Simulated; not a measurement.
# LiNbO₃ with one O vacancy: a line through a two-coordinate scan, part 2 of 2

One line of a two-coordinate grid on LiNbO₃ with one O vacancy (19 atoms in the cell, cell charge +2): shift of O17 across the path, along a normal is varied, at path of O17 from its site (0) to the vacancy (1), 2.591 Å = 0.167.

DFT PBEsol, scalar-relativistic, plane waves, PAW.

## 9. The run at (0.167, 0.0 Å)

The input, input.yaml:

```yaml
crystal:
  lattice:
    - [5.1950821957, 0.0, 0.0]
    - [0.0, 2.9993821042, -4.7271664166]
    - [0.0, 5.9987642083, 4.7271664167]
  atoms:
    - { symbol: Li, position: [0.0, 0.2865432153, 0.3567283924] }
    - { symbol: Li, position: [0.5, 0.7865432153, 0.8567283924] }
    - { symbol: Li, position: [0.0, 0.7134567847, 0.6432716076] }
    - { symbol: Li, position: [0.5, 0.2134567847, 0.1432716076] }
    - { symbol: Nb, position: [0.0, 0.7111568631, 0.1444215685] }
    - { symbol: Nb, position: [0.5, 0.2111568631, 0.6444215685] }
    - { symbol: Nb, position: [0.0, 0.2888431369, 0.8555784315] }
    - { symbol: Nb, position: [0.5, 0.7888431369, 0.3555784315] }
    - { symbol: O, position: [0.8020967884, 0.0253128181, 0.7589912829] }
    - { symbol: O, position: [0.3020967884, 0.5253128181, 0.2589912829] }
    - { symbol: O, position: [0.3273039138, 0.1547135204, 0.8883919851] }
    - { symbol: O, position: [0.3705992977, 0.852616732, 0.5862951967] }
    - { symbol: O, position: [0.8705992977, 0.352616732, 0.0862951967] }
    - { symbol: O, position: [0.1979032116, 0.9746871819, 0.2410087171] }
    - { symbol: O, position: [0.6979032116, 0.4746871819, 0.7410087171] }
    - { symbol: O, position: [0.1726960862, 0.3452864796, 0.6116080149] }
    - { symbol: O, position: [0.698469211, 0.8135179673, 0.1577479027] }
    - { symbol: O, position: [0.6294007023, 0.147383268, 0.4137048033] }
    - { symbol: O, position: [0.1294007023, 0.647383268, 0.9137048033] }
total_charge: 2
basis:
  ecutwfc: 420
kpoints:
  mp_grid: { grid: [4, 4, 4] }
hamiltonian:
  xc: pbesol
  pseudopotentials: { kind: paw, paw: { folder: soft_1 } }
scf:
  occupations: { method: gaussian, width: 0.05 }
output:
  forces: true
  stress: true
  eigenvalues: true
  write_density: true
  write_potential: true
  elf: true
  volumetric_format: npy
```

Launch:

```console
dft run input.yaml --threads 4 --pin off --max-ram 8192MiB --backend cpu --events-out ev --progress --plain --runs-dir out
```

Standard output (excerpt; [...] marks lines left out):

```text
Warning: <dir> the record states the generating functional pbe (its physics header spells it `PBE`), which answers neither for hamiltonian.xc's functional nor for the pbesol family's — results may be inconsistent (PPs are generated against a specific XC)
[...]
Warning: RAYON_NUM_THREADS=4 ignored (pool sized by the plan → 4); use --threads N
[...]
Pseudopotentials: kind: paw
Pseudopotential: Li, paw, valence charge 3, recommended cutoff 420 eV (normal), <dir>
Pseudopotential: Nb, paw, valence charge 13, recommended cutoff 420 eV (normal), <dir>
Pseudopotential: O, paw, valence charge 6, recommended cutoff 420 eV (normal), <dir>
Functional definition: PBEsol
[...]
Crystal: 19 atoms, lattice volume = 220.977 Å³
Basis set: ecut = 420 eV, 4339 PW (Γ), exchange–correlation on 72×80×108 points (8 copies of the dense FFT grid, shifted against one another)
Bands: 83, of which v1, the nominal top of the filled ones, is band 64 counted from 1 (63 counted from 0)
Symmetry: 1 space group operations
[...]
SCF iter   9: F=-24997.369047 eV  HF=-24997.369047 eV  |F-HF|=9.31e-9  |Δ(HF+E_count)|=   4.58e-7  Δρ=5.78e-6  dr2=8.07e-8  ethr=7.81e-11  ⟨swp⟩=15.5  Hψ=23037  notcnv=0
[...]
SCF converged after 9 iterations
Free energy (F): -24997.369047 eV
[...]
E sigma→0 (E₀):  -24997.369047 eV
Fermi energy:    7.343132 eV
[...]
--- Forces (eV/Å), atoms counted from 1 ---
  atom   1  Li     0.37133737    -0.38728810     0.70516204
  atom   2  Li    -0.15350826    -0.37799498    -0.22397689
  atom   3  Li     0.41740189     0.93524964     0.57242394
  atom   4  Li    -0.14520072    -0.01110323    -0.37599159
  atom   5  Nb    10.63062577    -6.53067573     1.34113575
  atom   6  Nb    -0.30972551     1.59908090     0.35885380
  atom   7  Nb     0.29910407    -1.07876950     0.03257078
  atom   8  Nb    -6.61448788     3.61637992     0.78307270
[...]
--- Stress (GPa, compression-positive) ---
       16.566750      -4.179195       0.017976
       -4.179199       7.247594       1.807357
        0.017972       1.807357       5.990363
  P = ⅓ Tr σ = 9.9349 GPa (99.349 kbar)
--- Band table (eV; the first three rows and the last of 36) ---
[...]
```

Wall time 46 s (4 threads of Arm Neoverse N1, shared host); peak memory 0.92 GiB.

## 10. Changing settings: occupations.method tetrahedron_uncorrected, n_extra_bands 8, width left out

input.yaml: that of step 9 with these lines changed.

```diff
@@ -34,10 +34,7 @@
 scf:
-  occupations: { method: gaussian, width: 0.05 }
+  occupations: { method: tetrahedron_uncorrected }
+  n_extra_bands: 8
 output:
   forces: true
+  eigenvalues: true
   stress: true
-  eigenvalues: true
-  write_density: true
-  write_potential: true
-  elf: true
-  volumetric_format: npy
```

Launch:

```console
dft run input.yaml --threads 4 --pin off --max-ram 8192MiB --backend cpu --events-out ev --progress --plain --runs-dir out
```

Standard output (excerpt; [...] marks lines left out):

```text
Warning: <dir> the record states the generating functional pbe (its physics header spells it `PBE`), which answers neither for hamiltonian.xc's functional nor for the pbesol family's — results may be inconsistent (PPs are generated against a specific XC)
[...]
Warning: RAYON_NUM_THREADS=4 ignored (pool sized by the plan → 4); use --threads N
scf.n_extra_bands = 8 over 64 filled bands (N_el = 128.0): the run solves 72 bands
[...]
Pseudopotentials: kind: paw
Pseudopotential: Li, paw, valence charge 3, recommended cutoff 420 eV (normal), <dir>
Pseudopotential: Nb, paw, valence charge 13, recommended cutoff 420 eV (normal), <dir>
Pseudopotential: O, paw, valence charge 6, recommended cutoff 420 eV (normal), <dir>
Functional definition: PBEsol
[...]
Crystal: 19 atoms, lattice volume = 220.977 Å³
Basis set: ecut = 420 eV, 4339 PW (Γ), exchange–correlation on 72×80×108 points (8 copies of the dense FFT grid, shifted against one another)
Bands: 72, of which v1, the nominal top of the filled ones, is band 64 counted from 1 (63 counted from 0)
[...]
SCF iter  14: F=-24997.369047 eV  HF=-24997.369047 eV  |F-HF|=9.62e-9  |Δ(HF+E_count)|=   2.75e-8  Δρ=3.02e-6  dr2=2.30e-8  ethr=7.81e-11  ⟨swp⟩=8.9  Hψ=9563  notcnv=0
[...]
SCF converged after 14 iterations
Free energy (F): -24997.369047 eV
[...]
E sigma→0 (E₀):  -24997.369047 eV
Fermi energy:    6.560192 eV
[...]
--- Forces (eV/Å), atoms counted from 1 ---
  atom   1  Li     0.37134126    -0.38725161     0.70515882
  atom   2  Li    -0.15352068    -0.37805878    -0.22398876
  atom   3  Li     0.41742822     0.93521650     0.57243399
  atom   4  Li    -0.14520040    -0.01105410    -0.37599099
  atom   5  Nb    10.63067565    -6.53071492     1.34114620
  atom   6  Nb    -0.30974053     1.59905936     0.35880939
  atom   7  Nb     0.29911252    -1.07873272     0.03253130
  atom   8  Nb    -6.61456559     3.61635249     0.78303660
[...]
--- Stress (GPa, compression-positive) ---
       16.567004      -4.179315       0.018252
       -4.179318       7.247525       1.807419
        0.018248       1.807417       5.990670
  P = ⅓ Tr σ = 9.9351 GPa (99.351 kbar)
--- Band table (eV; the first three rows and the last of 36) ---
[...]
```

It took 38 s on 4 threads of Arm Neoverse N1, shared host; peak memory 0.82 GiB.

```csv
run,ending,energy change,pressure (GPa),gap (eV),force (eV/Å),cycles,time
step 9,converged,0,9.9,1.57,12.55,9,46 s
variant,converged,0.0 meV/atom (σ→0),9.9,1.57,12.55,14,38 s
```

The changed input (smearing and band count) leaves the energy the same to the digits printed.

## 11. Grid point (0.167, 0.3 Å)

input.yaml: that of step 9 with these lines changed.

```diff
@@ -22,3 +22,3 @@
     - { symbol: O, position: [0.1726960862, 0.3452864796, 0.6116080149] }
-    - { symbol: O, position: [0.698469211, 0.8135179673, 0.1577479027] }
+    - { symbol: O, position: [0.7277044425, 0.8584937134, 0.1695799036] }
     - { symbol: O, position: [0.6294007023, 0.147383268, 0.4137048033] }
```

Launch:

```console
dft run input.yaml --threads 4 --pin off --max-ram 8192MiB --backend cpu --events-out ev --progress --plain --runs-dir out
```

Standard output (excerpt; [...] marks lines left out):

```text
[...]
SCF converged after 9 iterations
Free energy (F): -24997.128667 eV
[...]
E sigma→0 (E₀):  -24997.128667 eV
Fermi energy:    7.306457 eV
[...]
--- Forces (eV/Å), atoms counted from 1 ---
  atom   1  Li     0.35722624    -0.42528858     0.73720407
  atom   2  Li    -0.17237125    -0.38880415    -0.24874748
  atom   3  Li     0.40557978     0.94564976     0.59339549
  atom   4  Li    -0.12321341    -0.02169942    -0.30443055
  atom   5  Nb    11.06757587    -7.83042627     2.62681060
  atom   6  Nb    -0.16306273     1.54808115     0.19189300
  atom   7  Nb     0.39000131    -1.09054367    -0.04092148
  atom   8  Nb    -5.73061235     2.81935179    -0.29500405
[...]
--- Stress (GPa, compression-positive) ---
       16.251093      -4.182606       1.914131
       -4.182610       7.689543       0.162041
        1.914128       0.162041       5.730363
  P = ⅓ Tr σ = 9.8903 GPa (98.903 kbar)
--- Band table (eV; the first three rows and the last of 36) ---
[...]
```

Run time: 46 s. Hardware: 4 threads of Arm Neoverse N1, shared host; peak memory 0.91 GiB.

## 12. Point (0.167, 0.6 Å)

input.yaml: that of step 11 with these lines changed.

```diff
@@ -22,3 +22,3 @@
     - { symbol: O, position: [0.1726960862, 0.3452864796, 0.6116080149] }
-    - { symbol: O, position: [0.7277044425, 0.8584937134, 0.1695799036] }
+    - { symbol: O, position: [0.7569396741, 0.9034694595, 0.1814119045] }
     - { symbol: O, position: [0.6294007023, 0.147383268, 0.4137048033] }
```

Launch:

```console
dft run input.yaml --threads 4 --pin off --max-ram 8192MiB --backend cpu --events-out ev --progress --plain --runs-dir out
```

Standard output (excerpt; [...] marks lines left out):

```text
Warning: <dir> the record states the generating functional pbe (its physics header spells it `PBE`), which answers neither for hamiltonian.xc's functional nor for the pbesol family's — results may be inconsistent (PPs are generated against a specific XC)
[...]
Warning: RAYON_NUM_THREADS=4 ignored (pool sized by the plan → 4); use --threads N
[...]
Pseudopotentials: kind: paw
Pseudopotential: Li, paw, valence charge 3, recommended cutoff 420 eV (normal), <dir>
Pseudopotential: Nb, paw, valence charge 13, recommended cutoff 420 eV (normal), <dir>
Pseudopotential: O, paw, valence charge 6, recommended cutoff 420 eV (normal), <dir>
Functional definition: PBEsol
[...]
Crystal: 19 atoms, lattice volume = 220.977 Å³
Basis set: ecut = 420 eV, 4339 PW (Γ), exchange–correlation on 72×80×108 points (8 copies of the dense FFT grid, shifted against one another)
Bands: 83, of which v1, the nominal top of the filled ones, is band 64 counted from 1 (63 counted from 0)
Symmetry: 1 space group operations
[...]
SCF iter   9: F=-24996.759862 eV  HF=-24996.759862 eV  |F-HF|=8.00e-11  |Δ(HF+E_count)|=   4.33e-7  Δρ=6.53e-6  dr2=9.34e-8  ethr=7.81e-11  ⟨swp⟩=15.4  Hψ=22860  notcnv=0
[...]
SCF converged after 9 iterations
Free energy (F): -24996.759862 eV
[...]
E sigma→0 (E₀):  -24996.759862 eV
Fermi energy:    7.271170 eV
[...]
--- Forces (eV/Å), atoms counted from 1 ---
  atom   1  Li     0.33105300    -0.46324500     0.76655379
  atom   2  Li    -0.17847121    -0.39148564    -0.27000655
  atom   3  Li     0.38738627     0.94344411     0.59956823
  atom   4  Li    -0.07761646    -0.03968987    -0.23736186
  atom   5  Nb     8.24188729    -7.72005670     2.54481856
  atom   6  Nb     0.00101142     1.48922287     0.03256106
  atom   7  Nb     0.44693462    -1.14054703    -0.05638573
  atom   8  Nb    -4.49061376     2.50840338    -1.68733595
[...]
--- Stress (GPa, compression-positive) ---
       12.975638      -3.123149       2.497812
       -3.123153       8.527389      -0.743278
        2.497809      -0.743278       4.621273
  P = ⅓ Tr σ = 8.7081 GPa (87.081 kbar)
--- Band table (eV; the first three rows and the last of 36) ---
[...]
```

Run time: 45 s. Hardware: 4 threads of Arm Neoverse N1, shared host; peak memory 0.92 GiB.

## 13. The run at (0.167, 0.9 Å)

input.yaml: that of step 12 with these lines changed.

```diff
@@ -22,3 +22,3 @@
     - { symbol: O, position: [0.1726960862, 0.3452864796, 0.6116080149] }
-    - { symbol: O, position: [0.7569396741, 0.9034694595, 0.1814119045] }
+    - { symbol: O, position: [0.7861749056, 0.9484452056, 0.1932439054] }
     - { symbol: O, position: [0.6294007023, 0.147383268, 0.4137048033] }
@@ -39,5 +39 @@
   eigenvalues: true
-  write_density: true
-  write_potential: true
-  elf: true
-  volumetric_format: npy
```

Launch:

```console
dft run input.yaml --threads 4 --pin off --max-ram 8192MiB --backend cpu --events-out ev --progress --plain --runs-dir out
```

Standard output (excerpt; [...] marks lines left out):

```text
[...]
SCF converged after 9 iterations
Free energy (F): -24995.936775 eV
[...]
E sigma→0 (E₀):  -24995.936775 eV
Fermi energy:    7.321084 eV
[...]
--- Forces (eV/Å), atoms counted from 1 ---
  atom   1  Li     0.28603515    -0.51634870     0.79655509
  atom   2  Li    -0.18199722    -0.40446015    -0.30449734
  atom   3  Li     0.36190884     0.91835908     0.58305088
  atom   4  Li    -0.02240032    -0.06146470    -0.19478609
  atom   5  Nb     4.39577540    -5.97098188     1.09469507
  atom   6  Nb     0.11858645     1.41536668    -0.05253606
  atom   7  Nb     0.44434982    -1.20835203    -0.01462888
  atom   8  Nb    -3.64645061     2.67523798    -2.46257568
[...]
--- Stress (GPa, compression-positive) ---
       10.205125      -1.566015       1.402916
       -1.566018       8.269189       0.127295
        1.402912       0.127295       3.188544
  P = ⅓ Tr σ = 7.2210 GPa (72.210 kbar)
--- Band table (eV; the first three rows and the last of 36) ---
[...]
```

It took 29 s on 4 threads of Arm Neoverse N1, shared host; peak memory 0.9 GiB.

## 14. Results

What follows sums up all 2 parts.

```
shift of O17 across the path, along a normal (Å)  step  energy (eV)  slope (eV per Å)  band gap on the k-mesh (eV)  largest force on an atom (eV/Å)
                                            −0.9     3         1.34              −4.9                         1.41                              5.6
                                            −0.6     5         0.28              −2.1                         1.66                              6.3
                                            −0.3     8         0.00               0.1                         1.63                              9.1
                                             0.0     9         0.16               0.8                         1.57                             12.5
                                             0.3    11         0.41               0.9                         1.50                             13.8
                                             0.6    12         0.77               1.8                         1.43                             11.6
                                             0.9    13         1.60               3.8                         1.22                              7.5
```

Energies count from the lowest point of the line. Slopes come from the forces (and the stress, where the cell changes), not from differences of energies.

```csv
run,outcome
"step 4, run with mp_grid.grid [2, 2, 2], xc lda, ecutwfc left out (against step 3)",converged; the pressure goes from 4.7 to 0.3 GPa; the gap on the mesh goes from 1.41 to 1.38 eV
"step 6, run with mp_grid.grid [4, 3, 5] (against step 5)","converged, 10 SCF cycles"
"step 10, run with occupations.method tetrahedron_uncorrected, n_extra_bands 8, width left out (against step 9)",0.0 meV/atom
```

What this shows: Along the line the energy is lowest at −0.3 Å. A fit to energies and slopes at the lowest point and its two neighbours puts the minimum at −0.31 Å, with a curvature of about 5.2 eV per Å². The well is lopsided: two grid steps out, the energy rises by 1.34 eV towards smaller values and 0.41 eV towards larger ones. The highest point computed, at 0.9 Å, lies 1.60 eV above the lowest. This is one cut through a surface in two coordinates; the map's lowest point lies off it. The cell is charged and small, and no correction for images or background is made.

These are semilocal Kohn-Sham gaps, which aren't the measured quantity. Such gaps usually fall short of the measured ones.
